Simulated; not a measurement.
# B₂Cl₄H₂O₂: a spread of methods and bases

How do the results and run time of B₂Cl₄H₂O₂ respond when the settings are drawn wide?

Computed with an electronic-structure code, Gaussian basis. Level: the settings change from run to run.

## 1. The relaxed structure

The geometry comes from an earlier relaxation with PBE0-D4 in a triple-zeta def2 set; it is a stationary point, not always the lowest conformer.

SMILES `Cl[B-]1(Cl)[OH+][B-](Cl)(Cl)[OH+]1`, 10 atoms, charge 0, spin multiplicity 1.

Atoms are counted from 1 here; the program's logs count them from 0.

Bond lengths: Cl1–B2 1.777 Å, B2–Cl3 1.803 Å, B2–O4 1.542 Å, B2–O8 1.542 Å, O4–B5 1.542 Å, O4–H9 0.966 Å, B5–Cl6 1.803 Å, B5–Cl7 1.777 Å, B5–O8 1.542 Å, O8–H10 0.966 Å. Angles: Cl1–B2–Cl3 116.5°, Cl1–B2–O4 112.5°, Cl1–B2–O8 112.5°, Cl3–B2–O4 111.8°, Cl3–B2–O8 111.8°, O4–B2–O8 88.7°, B2–O4–B5 91.0°, B2–O4–H9 114.5°, B5–O4–H9 114.5°, O4–B5–Cl6 111.8°, O4–B5–Cl7 112.5°, O4–B5–O8 88.7°, Cl6–B5–Cl7 116.5°, Cl6–B5–O8 111.8°, Cl7–B5–O8 112.5°, B2–O8–B5 91.0°, B2–O8–H10 114.5°, B5–O8–H10 114.5°.

## 2. HSE06/cc-pVDZ

Options: a grid of angular degree 11, D4 dispersion, the search for lower states set to full.

Input file in.yaml:

```yaml
crystal:
  periodic: [false, false, false]
  atoms:
    - {symbol: Cl, position_ang: [0.903573, -2.517621, -0.170162]}
    - {symbol: B, position_ang: [-0.081272, -1.090426, 0.217269]}
    - {symbol: Cl, position_ang: [-1.579575, -1.384815, 1.175385]}
    - {symbol: O, position_ang: [0.757131, 0.062398, 0.806115]}
    - {symbol: B, position_ang: [0.347628, 0.990476, -0.355631]}
    - {symbol: Cl, position_ang: [-0.831063, 2.246672, 0.175616]}
    - {symbol: Cl, position_ang: [1.744444, 1.561964, -1.293295]}
    - {symbol: O, position_ang: [-0.356491, -0.210595, -1.019194]}
    - {symbol: H, position_ang: [0.470866, 0.361527, 1.678341]}
    - {symbol: H, position_ang: [-1.292243, -0.070680, -1.211546]}
basis:
  gaussian: {orbitals: cc-pVDZ, final_grid: {core_spheres: 5, valence_spheres: 4, degree: 11}}
hamiltonian: {xc: {name: HSE06}, dispersion: d4}
scf: {lower_state_search: full}
```

Launch:

```
$ dft run in.yaml --threads 4 --pin off --events-out ev --progress --plain --max-ram 11315MiB
```

The program printed:

```text
Functional definition: HSE06
  name "HSE06"
  cite "Heyd, Scuseria & Ernzerhof, J. Chem. Phys. 118, 8207 (2003) doi:10.1063/1.1564060"
  cite "Krukau, Vydrov, Izmaylov & Scuseria, J. Chem. Phys. 125, 224106 (2006) doi:10.1063/1.2404663"
  cite "Heyd & Scuseria, J. Chem. Phys. 120, 7274 (2004) doi:10.1063/1.1668634"
  cite "Ernzerhof & Perdew, J. Chem. Phys. 109, 3313 (1998) doi:10.1063/1.476928"
  cite "Perdew, Burke & Ernzerhof, Phys. Rev. Lett. 77, 3865 (1996) doi:10.1103/PhysRevLett.77.3865"
  parent pbe
  parameter a = 0.25
  parameter omega = 0.11/bohr
  # The whole range is PBE's own exchange, as in plane waves. The composition of these papers is wPBEh.
  exchange = pbe_x - a*pbe_x_sr(omega) + a*exact_x_sr(omega)
  correlation = pbe_c
1384 factors; integrals over basis functions are off by at most 1.2e-3 eV
100 factors; integrals over basis functions are off by at most 2.2e-7 eV
mean field evaluation 1: about -55550.7146 eV, gradient 4.7e1 eV
mean field evaluation 2: about -55551.0091 eV, gradient 4.7e1 eV
mean field evaluation 4: about -55554.6135 eV, gradient 6.5e0 eV
mean field evaluation 8: about -55554.7163 eV, gradient 8.2e-1 eV
mean field evaluation 16: about -55554.7180 eV, gradient 3.6e-5 eV
mean field -55554.71799734 eV, -2041.5982300620 hartree, gradient 3.5e-5 eV, S^2 0.000000; 0 other end points of the search recorded, 0 dependent functions left out
reference -55554.71803257 eV, -2041.5982313568 hartree; 48, 48 occupied and 90, 90 virtual orbitals, 1384 factors
Total energy: -55555.06113430 eV, -2041.6108401127 hartree
```

Wall time 1.7 s (4 threads of Arm Neoverse V2, shared host); peak memory 0.45 GiB.

## 3. revPBE0/cc-pVTZ-DK

Set apart from the defaults: charge +1, multiplicity 2, density fitting with def2-universal-jkfit, D3(BJ) with three-body dispersion.

in.yaml, as its differences from that of step 2:

```diff
@@ -14,4 +14,6 @@
 basis:
-  gaussian: {orbitals: cc-pVDZ, final_grid: {core_spheres: 5, valence_spheres: 4, degree: 11}}
-hamiltonian: {xc: {name: HSE06}, dispersion: d4}
-scf: {lower_state_search: full}
+  gaussian: {orbitals: cc-pVTZ-DK, fitting: {mean_field: def2-universal-jkfit}}
+total_charge: 1
+magnetization: {spin_polarized: true, initial_magnetization: 1}
+hamiltonian: {xc: {name: revPBE0}, dispersion: d3bjatm}
+output: {forces: true}
```

Launched as before.

The program printed, cut to the lines that bear on the results:

```text
Functional definition: revPBE0
  name "revPBE0"
  cite "Zhang & Yang, Phys. Rev. Lett. 80, 890 (1998) doi:10.1103/PhysRevLett.80.890"
  cite "Adamo & Barone, J. Chem. Phys. 110, 6158 (1999) doi:10.1063/1.478522"
  cite "Perdew, Burke & Ernzerhof, Phys. Rev. Lett. 77, 3865 (1996) doi:10.1103/PhysRevLett.77.3865"
[...]
852 factors; integrals over basis functions are off by at most 8.2e-1 eV
[...]
mean field -55718.02305065 eV, -2047.5995800789 hartree, gradient 1.2e-5 eV, S^2 0.754329; 8 other end points of the search recorded, 0 dependent functions left out
[...]
reference -55718.02308904 eV, -2047.5995814899 hartree; 48, 47 occupied and 236, 237 virtual orbitals, 852 factors
Total energy: -55718.85456534 eV, -2047.6301376802 hartree
Relativity: scalar
Atom 0 at     0.903573    -2.517621    -0.170162 Å, force    -0.174305    -0.284555     0.148960 eV/Å
Atom 1 at    -0.081272    -1.090426     0.217269 Å, force     0.000045     0.950620    -0.142428 eV/Å
Atom 2 at    -1.579575    -1.384815     1.175385 Å, force     0.186745    -0.329780    -0.064542 eV/Å
Atom 3 at     0.757131     0.062398     0.806115 Å, force    -0.073730    -0.001899    -0.061766 eV/Å
Atom 4 at     0.347628     0.990476    -0.355631 Å, force    -0.364783    -0.819648     0.345089 eV/Å
Atom 5 at    -0.831063     2.246672     0.175616 Å, force     0.287545     0.159390    -0.199269 eV/Å
Atom 6 at     1.744444     1.561964    -1.293295 Å, force    -0.041068     0.361960    -0.029084 eV/Å
Atom 7 at    -0.356491    -0.210595    -1.019194 Å, force     0.019946     0.021197     0.091727 eV/Å
Atom 8 at     0.470866     0.361527     1.678341 Å, force     0.184271    -0.003001     0.126935 eV/Å
Atom 9 at    -1.292243    -0.070680    -1.211546 Å, force    -0.024666    -0.054285    -0.215622 eV/Å
Dipole moment:    -0.205611     0.073879     0.114398 e Å
```

It took 52 s on 4 threads of Arm Neoverse V2, shared host; peak memory 1.2 GiB.

Largest force 0.961 eV/Å, ⟨S²⟩ 0.754.

## 4. wB97X-V/def2-mTZVP

Options: atoms shaken by 0.08 Å, a point charge of -1.00 e beside it, high accuracy, the search for lower states set to full.

Input file in.yaml:

```yaml
crystal:
  periodic: [false, false, false]
  atoms:
    - {symbol: Cl, position_ang: [0.858647, -2.418155, -0.049597]}
    - {symbol: B, position_ang: [0.045034, -1.010262, 0.231371]}
    - {symbol: Cl, position_ang: [-1.655198, -1.362186, 1.209328]}
    - {symbol: O, position_ang: [0.675454, -0.043386, 0.646675]}
    - {symbol: B, position_ang: [0.278083, 1.094839, -0.400454]}
    - {symbol: Cl, position_ang: [-0.710734, 2.316276, 0.261019]}
    - {symbol: Cl, position_ang: [1.615997, 1.444394, -1.293269]}
    - {symbol: O, position_ang: [-0.275181, -0.353885, -0.912970]}
    - {symbol: H, position_ang: [0.323723, 0.394590, 1.767140]}
    - {symbol: H, position_ang: [-1.363652, -0.027292, -1.208041]}
basis:
  gaussian: {orbitals: def2-mTZVP, point_charges: [{charge: -1.00, position_ang: [6.089, -0.357, -0.111]}]}
hamiltonian: {xc: {name: wB97X-V}}
accuracy: high
scf: {lower_state_search: full}
```

Launched as before.

The program printed, cut to the lines that bear on the results:

```text
Functional definition: wB97X-V
  name "wB97X-V"
  cite "Mardirossian & Head-Gordon, Phys. Chem. Chem. Phys. 16, 9904 (2014) doi:10.1039/C3CP54374A"
  cite "Becke, J. Chem. Phys. 107, 8554 (1997) doi:10.1063/1.475007"
  cite "Vydrov & Van Voorhis, J. Chem. Phys. 133, 244103 (2010) doi:10.1063/1.3521275"
[...]
      + integral(e_c_pw_opposite_spin*poly(b97_u_opposite, cos0, cos1)) + vv10(b, c)
3547 factors; integrals over basis functions are off by at most 2.4e-8 eV
552 factors; integrals over basis functions are off by at most 2.2e-9 eV
[...]
mean field -55565.70327637 eV, -2042.0019316201 hartree, gradient 2.3e-8 eV, S^2 0.000000; 0 other end points of the search recorded, 0 dependent functions left out
reference -55565.70327618 eV, -2042.0019316132 hartree; 48, 48 occupied and 132, 132 virtual orbitals, 3547 factors
Total energy: -55565.70327618 eV, -2042.0019316132 hartree
```

Wall time 55 s (4 threads of Arm Neoverse V2, shared host); peak memory 1.6 GiB.

## 5. PBEsol/def2-mTZVP

Input file in.yaml:

```yaml
crystal:
  periodic: [false, false, false]
  atoms:
    - {symbol: Cl, position_ang: [0.903573, -2.517621, -0.170162]}
    - {symbol: B, position_ang: [-0.081272, -1.090426, 0.217269]}
    - {symbol: Cl, position_ang: [-1.579575, -1.384815, 1.175385]}
    - {symbol: O, position_ang: [0.757131, 0.062398, 0.806115]}
    - {symbol: B, position_ang: [0.347628, 0.990476, -0.355631]}
    - {symbol: Cl, position_ang: [-0.831063, 2.246672, 0.175616]}
    - {symbol: Cl, position_ang: [1.744444, 1.561964, -1.293295]}
    - {symbol: O, position_ang: [-0.356491, -0.210595, -1.019194]}
    - {symbol: H, position_ang: [0.470866, 0.361527, 1.678341]}
    - {symbol: H, position_ang: [-1.292243, -0.070680, -1.211546]}
basis:
  gaussian: {orbitals: def2-mTZVP}
hamiltonian: {xc: {name: PBEsol}}
output: {forces: true}
```

Same command.

The program printed, cut to the lines that bear on the results:

```text
Functional definition: PBEsol
  name "PBEsol"
  cite "Perdew et al., Phys. Rev. Lett. 100, 136406 (2008) doi:10.1103/PhysRevLett.100.136406"
  cite "Perdew, Burke & Ernzerhof, Phys. Rev. Lett. 77, 3865 (1996) doi:10.1103/PhysRevLett.77.3865"
  parent pbesol
[...]
1656 factors; their error is unknown
[...]
mean field -55458.99715785 eV, -2038.0805540927 hartree, gradient 6.4e-5 eV, S^2 0.000000; 0 other end points of the search recorded, 0 dependent functions left out
[...]
reference -55458.99720182 eV, -2038.0805557084 hartree; 48, 48 occupied and 132, 132 virtual orbitals, 1656 factors
Total energy: -55458.99720182 eV, -2038.0805557084 hartree
Atom 0 at     0.903573    -2.517621    -0.170162 Å, force     0.154447    -0.218935    -0.061418 eV/Å
Atom 1 at    -0.081272    -1.090426     0.217269 Å, force    -0.037104     0.006328     0.021446 eV/Å
Atom 2 at    -1.579575    -1.384815     1.175385 Å, force    -0.226454    -0.026729     0.142228 eV/Å
Atom 3 at     0.757131     0.062398     0.806115 Å, force     0.470763    -0.241905    -0.525911 eV/Å
Atom 4 at     0.347628     0.990476    -0.355631 Å, force    -0.034375     0.019301     0.018035 eV/Å
Atom 5 at    -0.831063     2.246672     0.175616 Å, force    -0.184992     0.174566     0.086757 eV/Å
Atom 6 at     1.744444     1.561964    -1.293295 Å, force     0.217164     0.085438    -0.145274 eV/Å
Atom 7 at    -0.356491    -0.210595    -1.019194 Å, force     0.711288    -0.182820    -0.131690 eV/Å
Atom 8 at     0.470866     0.361527     1.678341 Å, force    -0.294287     0.251511     0.693123 eV/Å
Atom 9 at    -1.292243    -0.070680    -1.211546 Å, force    -0.776450     0.133244    -0.097296 eV/Å
Dipole moment:    -0.293159     0.105326     0.163108 e Å
```

Run time: 2.7 s. Hardware: 4 threads of Arm Neoverse V2, shared host; peak memory 0.29 GiB.

Largest force 0.794 eV/Å, dipole 1.69 D.

## 6. SVWN5/aug-cc-pVDZ

Set apart from the defaults: charge -1, multiplicity 2.

in.yaml, as its differences from that of step 5:

```diff
@@ -14,4 +14,6 @@
 basis:
-  gaussian: {orbitals: def2-mTZVP}
-hamiltonian: {xc: {name: PBEsol}}
+  gaussian: {orbitals: aug-cc-pVDZ}
+total_charge: -1
+magnetization: {spin_polarized: true, initial_magnetization: 1}
+hamiltonian: {xc: {name: SVWN5}}
 output: {forces: true}
```

Launched as before.

The program printed, cut to the lines that bear on the results:

```text
Functional definition: SVWN5
  name "SVWN5"
  cite "Dirac, Proc. Camb. Phil. Soc. 26, 376 (1930) doi:10.1017/S0305004100016108"
  cite "Slater, Phys. Rev. 81, 385 (1951) doi:10.1103/PhysRev.81.385"
  cite "Vosko, Wilk & Nusair, Can. J. Phys. 58, 1200 (1980) doi:10.1139/p80-159"
[...]
2160 factors; their error is unknown
[...]
mean field -55374.14569661 eV, -2034.9623204065 hartree, gradient 3.5e-5 eV, S^2 0.750315; 5 other end points of the search recorded, 0 dependent functions left out
[...]
reference -55374.14573814 eV, -2034.9623219328 hartree; 49, 48 occupied and 169, 170 virtual orbitals, 2160 factors
Total energy: -55374.14573814 eV, -2034.9623219328 hartree
Atom 0 at     0.903573    -2.517621    -0.170162 Å, force     0.187210    -0.375736    -0.057966 eV/Å
Atom 1 at    -0.081272    -1.090426     0.217269 Å, force    -0.053757     0.755629    -0.080438 eV/Å
Atom 2 at    -1.579575    -1.384815     1.175385 Å, force    -0.041138    -0.087558     0.038258 eV/Å
Atom 3 at     0.757131     0.062398     0.806115 Å, force     0.472788    -0.613353    -1.873654 eV/Å
Atom 4 at     0.347628     0.990476    -0.355631 Å, force    -0.336316    -0.615530     0.297206 eV/Å
Atom 5 at    -0.831063     2.246672     0.175616 Å, force    -0.001885     0.103025    -0.014262 eV/Å
Atom 6 at     1.744444     1.561964    -1.293295 Å, force     0.305593     0.198696    -0.216165 eV/Å
Atom 7 at    -0.356491    -0.210595    -1.019194 Å, force     1.940034    -0.253558     0.531293 eV/Å
Atom 8 at     0.470866     0.361527     1.678341 Å, force    -0.485827     0.628188     1.917962 eV/Å
Atom 9 at    -1.292243    -0.070680    -1.211546 Å, force    -1.986702     0.260198    -0.542234 eV/Å
Dipole moment:     0.261686    -0.094019    -0.145601 e Å
```

Wall time 12 s (4 threads of Arm Neoverse V2, shared host); peak memory 0.65 GiB.

Largest force 2.076 eV/Å, ⟨S²⟩ 0.750.

(Continued in part 2 of 2.)
